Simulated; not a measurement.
# BH₇N₂OSn: single points with varied inputs

How do the results and run time of BH₇N₂OSn respond when the settings are drawn wide?

Method: the settings change from run to run; program: unnamed code, Gaussian basis.

### 1 The relaxed structure

The structure was relaxed beforehand with PBE0-D4 in a triple-zeta def2 set. Sn takes a core potential in def2 sets; no spin-orbit term is included.

SMILES `B[NH][SnH]([NH2])[OH]`, 12 atoms, charge 0, spin multiplicity 1.

Atoms are counted from 1 here; the program's logs count them from 0.

Bond lengths: B1–N2 1.389 Å, B1–H6 1.205 Å, B1–H7 1.199 Å, N2–Sn3 2.050 Å, N2–H8 1.010 Å, Sn3–N4 2.007 Å, Sn3–O5 1.948 Å, Sn3–H9 1.700 Å, N4–H10 1.011 Å, N4–H11 1.011 Å, O5–H12 0.962 Å. Angles: N2–B1–H6 119.4°, N2–B1–H7 120.7°, H6–B1–H7 120.0°, B1–N2–Sn3 125.3°, B1–N2–H8 117.6°, Sn3–N2–H8 117.2°, N2–Sn3–N4 114.8°, N2–Sn3–O5 103.8°, N2–Sn3–H9 110.1°, N4–Sn3–O5 105.3°, N4–Sn3–H9 109.5°, O5–Sn3–H9 113.1°, Sn3–N4–H10 114.1°, Sn3–N4–H11 115.2°, H10–N4–H11 108.6°, Sn3–O5–H12 111.1°.

Geometry (Å):

```mol
BH7N2OSn
  3D, bonds by distance, orders not assigned

 12 11  0  0  0  0  0  0  0  0999 V2000
   -2.0671   -0.0181   -0.1570 B   0  0
   -0.9867   -0.7433    0.3300 N   0  0
    0.9057   -0.0059    0.6048 Sn  0  0
    2.1672   -0.3352   -0.9210 N   0  0
    0.6505    1.9249    0.6525 O   0  0
   -1.9169    1.1408   -0.4498 H   0  0
   -3.1416   -0.5346   -0.2874 H   0  0
   -1.1434   -1.7121    0.5696 H   0  0
    1.5737   -0.6274    2.0396 H   0  0
    1.8281   -0.0079   -1.8160 H   0  0
    2.4767   -1.2922   -1.0243 H   0  0
   -0.2694    2.1559    0.4930 H   0  0
  1  2  8  0
  2  3  8  0
  3  4  8  0
  3  5  8  0
  1  6  8  0
  1  7  8  0
  2  8  8  0
  3  9  8  0
  4 10  8  0
  4 11  8  0
  5 12  8  0
M  END
```

### 2 CAM-B3LYP/def2-mTZVP

This run has charge +1, multiplicity 2, D3(BJ) dispersion, the search for lower states set to off.

The input, in.yaml:

```yaml
crystal:
  periodic: [false, false, false]
  atoms:
    - {symbol: B, position_ang: [-2.067096, -0.018074, -0.156954]}
    - {symbol: N, position_ang: [-0.986696, -0.743340, 0.329967]}
    - {symbol: Sn, position_ang: [0.905726, -0.005855, 0.604820]}
    - {symbol: N, position_ang: [2.167186, -0.335166, -0.921020]}
    - {symbol: O, position_ang: [0.650452, 1.924904, 0.652535]}
    - {symbol: H, position_ang: [-1.916865, 1.140769, -0.449799]}
    - {symbol: H, position_ang: [-3.141592, -0.534648, -0.287355]}
    - {symbol: H, position_ang: [-1.143350, -1.712111, 0.569625]}
    - {symbol: H, position_ang: [1.573726, -0.627430, 2.039601]}
    - {symbol: H, position_ang: [1.828122, -0.007909, -1.815992]}
    - {symbol: H, position_ang: [2.476709, -1.292216, -1.024308]}
    - {symbol: H, position_ang: [-0.269419, 2.155876, 0.492983]}
basis:
  gaussian: {orbitals: def2-mTZVP}
total_charge: 1
magnetization: {spin_polarized: true, initial_magnetization: 1}
hamiltonian: {xc: {name: CAM-B3LYP}, dispersion: d3bj}
scf: {lower_state_search: off}
output: {forces: true}
```

Launch:

```bash
> dft run in.yaml --threads 4 --pin off --events-out ev --progress --plain --max-ram 10444MiB
```

What it wrote, shortened:

```text
Functional definition: CAM-B3LYP
  name "CAM-B3LYP"
  cite "Yanai, Tew & Handy, Chem. Phys. Lett. 393, 51 (2004) doi:10.1016/j.cplett.2004.06.011"
  cite "Iikura, Tsuneda, Yanai & Hirao, J. Chem. Phys. 115, 3540 (2001) doi:10.1063/1.1383587"
  cite "Becke, Phys. Rev. A 38, 3098 (1988) doi:10.1103/PhysRevA.38.3098"
  cite "Lee, Yang & Parr, Phys. Rev. B 37, 785 (1988) doi:10.1103/PhysRevB.37.785"
  cite "Vosko, Wilk & Nusair, Can. J. Phys. 58, 1200 (1980) doi:10.1139/p80-159"
[...]
  # Exact exchange under (alpha + beta erf(omega r))/r, Becke's under what is left of 1/r.
[...]
1380 factors; integrals over basis functions are off by at most 1.0e-3 eV
418 factors; integrals over basis functions are off by at most 1.3e-5 eV
[...]
mean field -11639.38190468 eV, -427.7393955405 hartree, gradient 9.2e-6 eV, S^2 0.764911; 0 other end points of the search recorded, 0 dependent functions left out
[...]
reference -11639.38205263 eV, -427.7394009777 hartree; 28, 27 occupied and 110, 111 virtual orbitals, 1380 factors
Total energy: -11639.59387215 eV, -427.7471852015 hartree
Atom 0 at    -2.067096    -0.018074    -0.156954 Å, force    -0.634895     0.851446    -0.586823 eV/Å
Atom 1 at    -0.986696    -0.743340     0.329967 Å, force     0.677835    -0.484893    -0.122603 eV/Å
Atom 2 at     0.905726    -0.005855     0.604820 Å, force    -1.784915     1.243247     3.599691 eV/Å
Atom 3 at     2.167186    -0.335166    -0.921020 Å, force    -0.248000    -0.754817    -1.293682 eV/Å
Atom 4 at     0.650452     1.924904     0.652535 Å, force     0.490320    -0.553323    -0.267456 eV/Å
Atom 5 at    -1.916865     1.140769    -0.449799 Å, force    -0.004332    -0.320547    -0.070929 eV/Å
Atom 6 at    -3.141592    -0.534648    -0.287355 Å, force     0.256040     0.063120     0.286645 eV/Å
Atom 7 at    -1.143350    -1.712111     0.569625 Å, force     0.195393    -0.336166    -0.113568 eV/Å
Atom 8 at     1.573726    -0.627430     2.039601 Å, force     0.151168    -0.040268    -0.380381 eV/Å
Atom 9 at     1.828122    -0.007909    -1.815992 Å, force     0.407972     0.478611    -0.771626 eV/Å
Atom 10 at     2.476709    -1.292216    -1.024308 Å, force     0.794910    -0.439487    -0.222719 eV/Å
Atom 11 at    -0.269419     2.155876     0.492983 Å, force    -0.301498     0.293077    -0.056549 eV/Å
Dipole moment:     0.424891    -0.922811    -0.736061 e Å
Checks for a lower state left out: stability, starts, cluster_reference, orbital_swaps, neighbouring_geometries, increment
```

Wall time 3.5 s (4 threads of Arm Neoverse V2, shared host).

Largest force 4.206 eV/Å, ⟨S²⟩ 0.765.

### 3 BHLYP/def2-TZVPD

Set apart from the defaults: charge +1, multiplicity 2, restricted open-shell orbitals, a grid of angular degree 11, D4 dispersion.

in.yaml, as its differences from that of step 2:

```diff
@@ -16,7 +16,6 @@
 basis:
-  gaussian: {orbitals: def2-mTZVP}
+  gaussian: {orbitals: def2-TZVPD, final_grid: {core_spheres: 5, valence_spheres: 4, degree: 11}}
 total_charge: 1
-magnetization: {spin_polarized: true, initial_magnetization: 1}
-hamiltonian: {xc: {name: CAM-B3LYP}, dispersion: d3bj}
-scf: {lower_state_search: off}
+magnetization: {spin_polarized: false, initial_magnetization: 1}
+hamiltonian: {xc: {name: BHLYP}, dispersion: d4}
 output: {forces: true}
```

The command is unchanged.

What it wrote, shortened:

```text
Functional definition: BHLYP
  name "BHLYP"
  cite "Becke, J. Chem. Phys. 98, 1372 (1993) doi:10.1063/1.464304"
  cite "Becke, Phys. Rev. A 38, 3098 (1988) doi:10.1103/PhysRevA.38.3098"
  cite "Lee, Yang & Parr, Phys. Rev. B 37, 785 (1988) doi:10.1103/PhysRevB.37.785"
[...]
1699 factors; their error is unknown
[...]
mean field -11638.07911450 eV, -427.6915188846 hartree, gradient 8.1e-5 eV, S^2 0.750000; 2 other end points of the search recorded, 0 dependent functions left out
[...]
reference -11638.07930585 eV, -427.6915259164 hartree; 28, 27 occupied and 242, 243 virtual orbitals, 1699 factors
Total energy: -11638.37374730 eV, -427.7023464401 hartree
Atom 0 at    -2.067096    -0.018074    -0.156954 Å, force    -0.619754     0.717897    -0.495205 eV/Å
Atom 1 at    -0.986696    -0.743340     0.329967 Å, force     1.194500    -0.551347    -0.117549 eV/Å
Atom 2 at     0.905726    -0.005855     0.604820 Å, force    -2.747282     1.559217     3.936509 eV/Å
Atom 3 at     2.167186    -0.335166    -0.921020 Å, force    -0.185142    -1.205514    -1.944388 eV/Å
Atom 4 at     0.650452     1.924904     0.652535 Å, force    -0.036238    -1.010479    -0.347481 eV/Å
Atom 5 at    -1.916865     1.140769    -0.449799 Å, force    -0.031786    -0.367659     0.041680 eV/Å
Atom 6 at    -3.141592    -0.534648    -0.287355 Å, force     0.402275     0.122270     0.207385 eV/Å
Atom 7 at    -1.143350    -1.712111     0.569625 Å, force     0.228299     0.218575    -0.149101 eV/Å
Atom 8 at     1.573726    -0.627430     2.039601 Å, force     0.165105     0.068790    -0.521745 eV/Å
Atom 9 at     1.828122    -0.007909    -1.815992 Å, force     0.588716     0.414167    -0.443333 eV/Å
Atom 10 at     2.476709    -1.292216    -1.024308 Å, force     0.751519    -0.034428    -0.171677 eV/Å
Atom 11 at    -0.269419     2.155876     0.492983 Å, force     0.289788     0.068513     0.004906 eV/Å
Dipole moment:     0.670495    -0.916096    -0.798797 e Å
```

Wall time 17 s (4 threads of Arm Neoverse V2, shared host); peak memory 1.3 GiB.

Largest force 5.047 eV/Å.

### 4 r2SCAN0/STO-3G

Options: atoms shaken by 0.15 Å, D3(BJ) with three-body dispersion, relativity set to scalar.

The input, in.yaml:

```yaml
crystal:
  periodic: [false, false, false]
  atoms:
    - {symbol: B, position_ang: [-1.971320, 0.066999, 0.026464]}
    - {symbol: N, position_ang: [-1.049124, -0.877629, 0.381284]}
    - {symbol: Sn, position_ang: [0.939046, 0.067117, 0.460049]}
    - {symbol: N, position_ang: [2.248776, -0.474651, -0.766686]}
    - {symbol: O, position_ang: [0.826556, 1.731171, 0.484795]}
    - {symbol: H, position_ang: [-2.090930, 1.030620, -0.398123]}
    - {symbol: H, position_ang: [-3.316765, -0.586952, -0.439383]}
    - {symbol: H, position_ang: [-1.110356, -1.703774, 0.305241]}
    - {symbol: H, position_ang: [1.716241, -0.520296, 1.937223]}
    - {symbol: H, position_ang: [1.949569, 0.198652, -1.866112]}
    - {symbol: H, position_ang: [2.610982, -1.149669, -0.954346]}
    - {symbol: H, position_ang: [-0.262111, 2.150120, 0.316989]}
basis:
  gaussian: {orbitals: STO-3G}
hamiltonian: {xc: {name: r2SCAN0}, dispersion: d3bjatm, pseudopotentials: {relativity: scalar}}
```

Same command.

What it wrote, shortened:

```text
Functional definition: r2SCAN0
  name "r2SCAN0"
  cite "Bursch, Neugebauer, Ehlert & Grimme, J. Chem. Phys. 156, 134105 (2022) doi:10.1063/5.0086040"
  cite "Furness, Kaplan, Ning, Perdew & Sun, J. Phys. Chem. Lett. 11, 8208 (2020) doi:10.1021/acs.jpclett.0c02405"
  cite "Furness, Kaplan, Ning, Perdew & Sun, J. Phys. Chem. Lett. 11, 9248 (2020) doi:10.1021/acs.jpclett.0c03077"
  parent r2scan
[...]
747 factors; integrals over basis functions are off by at most 3.5e-5 eV
[...]
mean field -170902.68711591 eV, -6280.5579095077 hartree, gradient 5.8e-5 eV, S^2 0.000000; 0 other end points of the search recorded, 0 dependent functions left out
reference -170902.68712174 eV, -6280.5579097220 hartree; 42, 42 occupied and 12, 12 virtual orbitals, 747 factors
Total energy: -170902.77676557 eV, -6280.5612040720 hartree
Relativity: scalar
```

Wall time 1.2 s (4 threads of Arm Neoverse V2, shared host).

### 5 wPBEh/def2-TZVP

The input, in.yaml:

```yaml
crystal:
  periodic: [false, false, false]
  atoms:
    - {symbol: B, position_ang: [-2.067096, -0.018074, -0.156954]}
    - {symbol: N, position_ang: [-0.986696, -0.743340, 0.329967]}
    - {symbol: Sn, position_ang: [0.905726, -0.005855, 0.604820]}
    - {symbol: N, position_ang: [2.167186, -0.335166, -0.921020]}
    - {symbol: O, position_ang: [0.650452, 1.924904, 0.652535]}
    - {symbol: H, position_ang: [-1.916865, 1.140769, -0.449799]}
    - {symbol: H, position_ang: [-3.141592, -0.534648, -0.287355]}
    - {symbol: H, position_ang: [-1.143350, -1.712111, 0.569625]}
    - {symbol: H, position_ang: [1.573726, -0.627430, 2.039601]}
    - {symbol: H, position_ang: [1.828122, -0.007909, -1.815992]}
    - {symbol: H, position_ang: [2.476709, -1.292216, -1.024308]}
    - {symbol: H, position_ang: [-0.269419, 2.155876, 0.492983]}
basis:
  gaussian: {orbitals: def2-TZVP}
hamiltonian: {xc: {name: wPBEh}}
output: {forces: true}
```

The command is unchanged.

What it wrote, shortened:

```text
Functional definition: wPBEh
  name "wPBEh"
  cite "Heyd, Scuseria & Ernzerhof, J. Chem. Phys. 118, 8207 (2003) doi:10.1063/1.1564060"
  cite "Krukau, Vydrov, Izmaylov & Scuseria, J. Chem. Phys. 125, 224106 (2006) doi:10.1063/1.2404663"
  cite "Heyd & Scuseria, J. Chem. Phys. 120, 7274 (2004) doi:10.1063/1.1668634"
  cite "Ernzerhof & Perdew, J. Chem. Phys. 109, 3313 (1998) doi:10.1063/1.476928"
  cite "Perdew, Burke & Ernzerhof, Phys. Rev. Lett. 77, 3865 (1996) doi:10.1103/PhysRevLett.77.3865"
  parent pbe
[...]
1399 factors; their error is unknown
109 factors; integrals over basis functions are off by at most 3.6e-7 eV
[...]
mean field -11646.69506280 eV, -428.0081491443 hartree, gradient 3.4e-5 eV, S^2 0.000000; 0 other end points of the search recorded, 0 dependent functions left out
[...]
Atom 2 at     0.905726    -0.005855     0.604820 Å, force     0.011001    -0.031744     0.027812 eV/Å
Atom 3 at     2.167186    -0.335166    -0.921020 Å, force     0.042531    -0.018202    -0.056890 eV/Å
Atom 4 at     0.650452     1.924904     0.652535 Å, force    -0.004353     0.064945     0.004523 eV/Å
Atom 5 at    -1.916865     1.140769    -0.449799 Å, force    -0.002803    -0.003691     0.000053 eV/Å
Atom 6 at    -3.141592    -0.534648    -0.287355 Å, force     0.003338     0.004158    -0.001084 eV/Å
Atom 7 at    -1.143350    -1.712111     0.569625 Å, force     0.003520     0.005855    -0.000598 eV/Å
Atom 8 at     1.573726    -0.627430     2.039601 Å, force     0.012134    -0.004852     0.019428 eV/Å
Atom 9 at     1.828122    -0.007909    -1.815992 Å, force     0.006304     0.001165     0.006803 eV/Å
Atom 10 at     2.476709    -1.292216    -1.024308 Å, force     0.001924     0.007388     0.002475 eV/Å
Atom 11 at    -0.269419     2.155876     0.492983 Å, force     0.000125     0.004855     0.000199 eV/Å
Dipole moment:    -0.004630    -0.619931    -0.025486 e Å
```

Wall time 3.6 s (4 threads of Arm Neoverse V2, shared host); peak memory 0.63 GiB.

Largest force 0.073 eV/Å, dipole 2.98 D.

### 6 B2GP-PLYP/def2-mTZVP

Options: coordinates scaled by 0.92.

The input, in.yaml:

```yaml
crystal:
  periodic: [false, false, false]
  atoms:
    - {symbol: B, position_ang: [-1.901728, -0.016628, -0.144398]}
    - {symbol: N, position_ang: [-0.907761, -0.683873, 0.303569]}
    - {symbol: Sn, position_ang: [0.833268, -0.005386, 0.556434]}
    - {symbol: N, position_ang: [1.993811, -0.308353, -0.847339]}
    - {symbol: O, position_ang: [0.598416, 1.770911, 0.600332]}
    - {symbol: H, position_ang: [-1.763516, 1.049508, -0.413815]}
    - {symbol: H, position_ang: [-2.890265, -0.491877, -0.264366]}
    - {symbol: H, position_ang: [-1.051882, -1.575142, 0.524055]}
    - {symbol: H, position_ang: [1.447828, -0.577236, 1.876433]}
    - {symbol: H, position_ang: [1.681872, -0.007276, -1.670713]}
    - {symbol: H, position_ang: [2.278572, -1.188839, -0.942364]}
    - {symbol: H, position_ang: [-0.247866, 1.983406, 0.453545]}
basis:
  gaussian: {orbitals: def2-mTZVP}
hamiltonian: {xc: {name: B2GP-PLYP}}
output: {forces: true}
```

The command is unchanged.

What it wrote, shortened:

```text
Functional definition: B2GP-PLYP
  name "B2GP-PLYP"
  cite "Karton, Tarnopolsky, Lamère, Schatz & Martin, J. Phys. Chem. A 112, 12868 (2008) doi:10.1021/jp801805p"
  cite "Becke, Phys. Rev. A 38, 3098 (1988) doi:10.1103/PhysRevA.38.3098"
  cite "Lee, Yang & Parr, Phys. Rev. B 37, 785 (1988) doi:10.1103/PhysRevB.37.785"
[...]
1380 factors; integrals over basis functions are off by at most 9.0e-4 eV
[...]
mean field -11624.29563074 eV, -427.1849851992 hartree, gradient 7.6e-6 eV, S^2 0.000000; 0 other end points of the search recorded, 0 dependent functions left out
8 core orbitals not correlated: weight in the atoms' cores, before any rotation towards them, 1.000 or more for the frozen orbitals, at most 0.000 for the correlated occupied ones
reference -11624.29576956 eV, -427.1849903007 hartree; 20, 20 occupied and 110, 110 virtual orbitals, 1380 factors
[...]
Atom 2 at     0.833268    -0.005386     0.556434 Å, force     1.390392    -2.341961     2.651068 eV/Å
Atom 3 at     1.993811    -0.308353    -0.847339 Å, force     2.910901     1.585126     0.431125 eV/Å
Atom 4 at     0.598416     1.770911     0.600332 Å, force     3.980995     4.574407     0.991722 eV/Å
Atom 5 at    -1.763516     1.049508    -0.413815 Å, force     0.151863     2.551772    -0.697681 eV/Å
Atom 6 at    -2.890265    -0.491877    -0.264366 Å, force    -2.483762    -1.030099    -0.347016 eV/Å
Atom 7 at    -1.051882    -1.575142     0.524055 Å, force    -0.831056    -4.660342     1.164230 eV/Å
Atom 8 at     1.447828    -0.577236     1.876433 Å, force     1.122954    -1.111615     2.461610 eV/Å
Atom 9 at     1.681872    -0.007276    -1.670713 Å, force    -1.259448     1.648990    -4.334339 eV/Å
Atom 10 at     2.278572    -1.188839    -0.942364 Å, force     1.838303    -4.395114    -0.614373 eV/Å
Atom 11 at    -0.247866     1.983406     0.453545 Å, force    -5.093859     1.950543    -0.833571 eV/Å
Dipole moment:    -0.050213    -0.616278    -0.054070 e Å
```

It took 6 s on 4 threads of Arm Neoverse V2, shared host.

Largest force 6.145 eV/Å, dipole 2.98 D.

### 7 B2GP-PLYP/x2c-TZVPPall

This run has unrestricted orbitals, coordinates scaled by 1.25, the search for lower states set to light.

The input, in.yaml:

```yaml
crystal:
  periodic: [false, false, false]
  atoms:
    - {symbol: B, position_ang: [-2.583870, -0.022593, -0.196193]}
    - {symbol: N, position_ang: [-1.233370, -0.929176, 0.412458]}
    - {symbol: Sn, position_ang: [1.132157, -0.007318, 0.756025]}
    - {symbol: N, position_ang: [2.708983, -0.418957, -1.151275]}
    - {symbol: O, position_ang: [0.813065, 2.406130, 0.815668]}
    - {symbol: H, position_ang: [-2.396081, 1.425962, -0.562249]}
    - {symbol: H, position_ang: [-3.926991, -0.668311, -0.359193]}
    - {symbol: H, position_ang: [-1.429187, -2.140139, 0.712031]}
    - {symbol: H, position_ang: [1.967157, -0.784288, 2.549501]}
    - {symbol: H, position_ang: [2.285152, -0.009886, -2.269990]}
    - {symbol: H, position_ang: [3.095886, -1.615270, -1.280386]}
    - {symbol: H, position_ang: [-0.336774, 2.694845, 0.616229]}
basis:
  gaussian: {orbitals: x2c-TZVPPall}
magnetization: {spin_polarized: true, initial_magnetization: 0}
hamiltonian: {xc: {name: B2GP-PLYP}}
scf: {lower_state_search: light}
output: {forces: true}
```

The command is unchanged.

What it wrote, shortened:

```text
Functional definition: B2GP-PLYP
  name "B2GP-PLYP"
  cite "Karton, Tarnopolsky, Lamère, Schatz & Martin, J. Phys. Chem. A 112, 12868 (2008) doi:10.1021/jp801805p"
  cite "Becke, Phys. Rev. A 38, 3098 (1988) doi:10.1103/PhysRevA.38.3098"
  cite "Lee, Yang & Parr, Phys. Rev. B 37, 785 (1988) doi:10.1103/PhysRevB.37.785"
[...]
1891 factors; integrals over basis functions are off by at most 1.1e-3 eV
[...]
mean field -173846.57188353 eV, -6388.7436792810 hartree, gradient 9.6e-6 eV, S^2 0.721993; 13 other end points of the search recorded, 0 dependent functions left out
22 core orbitals not correlated: weight in the atoms' cores, before any rotation towards them, 1.000 or more for the frozen orbitals, at most 0.000 for the correlated occupied ones
reference -173846.57204387 eV, -6388.7436851733 hartree; 20, 20 occupied and 240, 240 virtual orbitals, 1891 factors
[...]
Atom 2 at     1.132157    -0.007318     0.756025 Å, force    -1.340044     1.386723    -0.843244 eV/Å
Atom 3 at     2.708983    -0.418957    -1.151275 Å, force    -0.551300    -1.662744    -2.420902 eV/Å
Atom 4 at     0.813065     2.406130     0.815668 Å, force    -4.503555    -2.599970    -0.956486 eV/Å
Atom 5 at    -2.396081     1.425962    -0.562249 Å, force    -0.293048    -3.755142     0.993473 eV/Å
Atom 6 at    -3.926991    -0.668311    -0.359193 Å, force     3.513098     1.492370     0.489296 eV/Å
Atom 7 at    -1.429187    -2.140139     0.712031 Å, force     0.829956     5.043603    -1.285229 eV/Å
Atom 8 at     1.967157    -0.784288     2.549501 Å, force    -0.903201     1.047777    -2.011267 eV/Å
Atom 9 at     2.285152    -0.009886    -2.269990 Å, force     1.241038    -2.171204     4.534002 eV/Å
Atom 10 at     3.095886    -1.615270    -1.280386 Å, force    -2.232013     4.638397     0.311800 eV/Å
Atom 11 at    -0.336774     2.694845     0.616229 Å, force     5.395012    -1.855616     0.931066 eV/Å
Dipole moment:     0.238463    -0.883646    -0.044591 e Å
```

It took 2 min on 4 threads of Arm Neoverse V2, shared host; peak memory 1.5 GiB.

Largest force 5.781 eV/Å, dipole 4.40 D, ⟨S²⟩ 0.722. The spin excess of 0.72 shows a contaminated determinant.

### 8 B2PLYP/def2-TZVPP

The input, in.yaml:

```yaml
crystal:
  periodic: [false, false, false]
  atoms:
    - {symbol: B, position_ang: [-2.067096, -0.018074, -0.156954]}
    - {symbol: N, position_ang: [-0.986696, -0.743340, 0.329967]}
    - {symbol: Sn, position_ang: [0.905726, -0.005855, 0.604820]}
    - {symbol: N, position_ang: [2.167186, -0.335166, -0.921020]}
    - {symbol: O, position_ang: [0.650452, 1.924904, 0.652535]}
    - {symbol: H, position_ang: [-1.916865, 1.140769, -0.449799]}
    - {symbol: H, position_ang: [-3.141592, -0.534648, -0.287355]}
    - {symbol: H, position_ang: [-1.143350, -1.712111, 0.569625]}
    - {symbol: H, position_ang: [1.573726, -0.627430, 2.039601]}
    - {symbol: H, position_ang: [1.828122, -0.007909, -1.815992]}
    - {symbol: H, position_ang: [2.476709, -1.292216, -1.024308]}
    - {symbol: H, position_ang: [-0.269419, 2.155876, 0.492983]}
basis:
  gaussian: {orbitals: def2-TZVPP}
hamiltonian: {xc: {name: B2PLYP}}
output: {forces: true}
```

Launched as before.

What it wrote, shortened:

```text
Functional definition: B2PLYP
  name "B2PLYP"
  cite "Grimme, J. Chem. Phys. 124, 034108 (2006) doi:10.1063/1.2148954"
  cite "Becke, Phys. Rev. A 38, 3098 (1988) doi:10.1103/PhysRevA.38.3098"
  cite "Lee, Yang & Parr, Phys. Rev. B 37, 785 (1988) doi:10.1103/PhysRevB.37.785"
[...]
1785 factors; integrals over basis functions are off by at most 1.1e-3 eV
[...]
mean field -11633.08995703 eV, -427.5081707294 hartree, gradient 3.6e-6 eV, S^2 0.000000; 0 other end points of the search recorded, 0 dependent functions left out
8 core orbitals not correlated: weight in the atoms' cores, before any rotation towards them, 1.000 or more for the frozen orbitals, at most 0.000 for the correlated occupied ones
reference -11633.09014786 eV, -427.5081777420 hartree; 20, 20 occupied and 244, 244 virtual orbitals, 1785 factors
second order -36.37254859 eV of doubles, -0.00000000 eV of singles
[...]
Atom 2 at     0.905726    -0.005855     0.604820 Å, force     0.051905    -0.157296     0.171140 eV/Å
Atom 3 at     2.167186    -0.335166    -0.921020 Å, force     0.096243    -0.022384    -0.109662 eV/Å
Atom 4 at     0.650452     1.924904     0.652535 Å, force    -0.010605     0.188212     0.013375 eV/Å
Atom 5 at    -1.916865     1.140769    -0.449799 Å, force    -0.022638    -0.159364     0.039691 eV/Å
Atom 6 at    -3.141592    -0.534648    -0.287355 Å, force     0.137563     0.071092     0.015000 eV/Å
Atom 7 at    -1.143350    -1.712111     0.569625 Å, force    -0.006777     0.023683    -0.008581 eV/Å
Atom 8 at     1.573726    -0.627430     2.039601 Å, force    -0.022513     0.030794    -0.065753 eV/Å
Atom 9 at     1.828122    -0.007909    -1.815992 Å, force     0.020086    -0.021901     0.016473 eV/Å
Atom 10 at     2.476709    -1.292216    -1.024308 Å, force    -0.004405     0.023786    -0.013812 eV/Å
Atom 11 at    -0.269419     2.155876     0.492983 Å, force     0.011414     0.013888    -0.000551 eV/Å
Dipole moment:     0.008636    -0.605189    -0.018052 e Å
```

Run time: 17 s. Hardware: 4 threads of Arm Neoverse V2, shared host; peak memory 0.97 GiB.

Largest force 0.389 eV/Å, dipole 2.91 D.

(Part 1 of 2 ends here.)
